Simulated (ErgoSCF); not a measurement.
**AsH3 (arsine): USVWN5/cc-pVDZ**

Aim: the vertical ionisation energy of AsH3 (arsine) at USVWN5/cc-pVDZ, from 2 runs. 

The results are computed with ErgoSCF 3.8.

5 further runs of the same task are left out: 2 that didn't finish, 3 set aside as unsound or not needed.

**Experimental background.**

From NIST CCCBDB, for the gas: dipole moment 0.2 D.

How close the calculation comes is told below.

**1. Starting point**

AsH3: 4 atoms, total charge 0, spin state singlet. As SMILES, `[AsH3]`. Geometry: relaxed at PBE0-D4/def2-TZVP.

Bond lengths: As1–H2 1.522 Å, As1–H3 1.522 Å, As1–H4 1.522 Å. Angles: H2–As1–H3 92.0°, H2–As1–H4 92.0°, H3–As1–H4 92.0°.

**2. A single-point energy at USVWN5/cc-pVDZ**

File input.xyz:

```xyz
4

As    -0.215800     0.487600    -0.346000
H      0.349900     0.630300     1.059400
H     -1.068000    -0.705500     0.061100
H      0.933900    -0.412500    -0.774500
```

On the command line:

```bash
$ ergo -m input.xyz -e 'set_nthreads("env")' -e 'scf.output_mulliken_pop = 1' -e 'tmpdir = "."' -e 'basis = "cc-pVDZ"' -e 'XC.type = "LMG"' -e 'scf.force_unrestricted = 1' -e 'charge = 0' -e 'scf.starting_guess_disturbance = 0.02' -e 'scf.max_number_of_iterations = 80' -e 'run "SVWN5"'
```

Standard output:

```text
[...]
INSC SCF_general constructor, number of basis functions: 42
[...]
INSC Energy   1 =      -1277.87389429508
[...]
INDE PURIFICATION CONVERGED after 25 iterations
[...]
INDE PURIFICATION CONVERGED after 25 iterations
[...]
INDE PURIFICATION CONVERGED after 33 iterations
[...]
INDE E(LUMO) - E(HOMO) <=          0.26660571572 =          7.25471114048 eV
[...]
INSC Energy  12 =      -2234.31451641197  ( diff     -0.000000000491127 )
[...]
RESC CONVERGED after  12 iterations.
RESC FINAL ENERGY:      -2234.31451641197
RESC FINAL <S2> =          0.00000000000
[...]
INSC SCF: dipole_moment_x [atomic units] =       0.07829195
INSC SCF: dipole_moment_y [atomic units] =      -0.17695650
INSC SCF: dipole_moment_z [atomic units] =       0.12555784
[...]
```

Run time: 10 s. Hardware: 1 thread of Arm Neoverse V1, shared host; peak memory 0.26 GiB.

**3. The doublet cation at the same level**

File mol.xyz:

```xyz
4

As    -0.215800     0.487600    -0.346000
H      0.349900     0.630300     1.059400
H     -1.068000    -0.705500     0.061100
H      0.933900    -0.412500    -0.774500
```

On the command line:

```bash
$ ergo -m mol.xyz -e 'set_nthreads(1)' -e 'XC.type = "LMG"' -e 'spin_polarization = 1' -e 'charge = 1' -e 'scf.output_mulliken_pop = 1' -e 'scf.starting_guess_disturbance = 0.02' -e 'tmpdir = "."' -e 'basis = "cc-pVDZ"' -e 'scf.max_number_of_iterations = 80' -e 'run "SVWN5"'
```

Standard output:

```text
[...]
INSC SCF_general constructor, number of basis functions: 42
[...]
INSC Energy   1 =      -1251.78011555031
[...]
INDE PURIFICATION CONVERGED after 25 iterations
[...]
INDE PURIFICATION CONVERGED after 43 iterations
[...]
INDE PURIFICATION CONVERGED after 39 iterations
[...]
INDE E(LUMO) - E(HOMO) <=          0.08371912629 =          2.27811349252 eV
[...]
INSC Energy  12 =      -2233.92712317313  ( diff     -0.000000000014097 )
[...]
RESC CONVERGED after  12 iterations.
RESC FINAL ENERGY:      -2233.92712317313
RESC FINAL <S2> =          0.75073939322
[...]
INSC SCF: dipole_moment_x [atomic units] =      -0.25584482
INSC SCF: dipole_moment_y [atomic units] =       0.57807037
INSC SCF: dipole_moment_z [atomic units] =      -0.41021948
[...]
```

Wall time 10 s (1 thread of Arm Neoverse V1, shared host); peak memory 0.26 GiB.

**4. What came out**

At USVWN5/cc-pVDZ:

| quantity | value |
| --- | --- |
| singlet AsH3: total energy | -2234.31452 Eh |
| singlet AsH3: dipole moment | 0.59 D |
| doublet cation: total energy | -2233.92712 Eh |
| doublet cation: ⟨S²⟩ | 0.751 |
| vertical ionisation energy (to the doublet cation) | 10.542 eV |

What this shows: The vertical ionisation energy comes to 10.54 eV (243 kcal/mol). Mulliken charges (singlet AsH3) run from -0.09 on As1 to +0.03 on H3; they depend strongly on the basis. Experiment gives 0.20 D for the dipole moment (NIST CCCBDB), so the computed value is 0.39 D (193 %) too high.
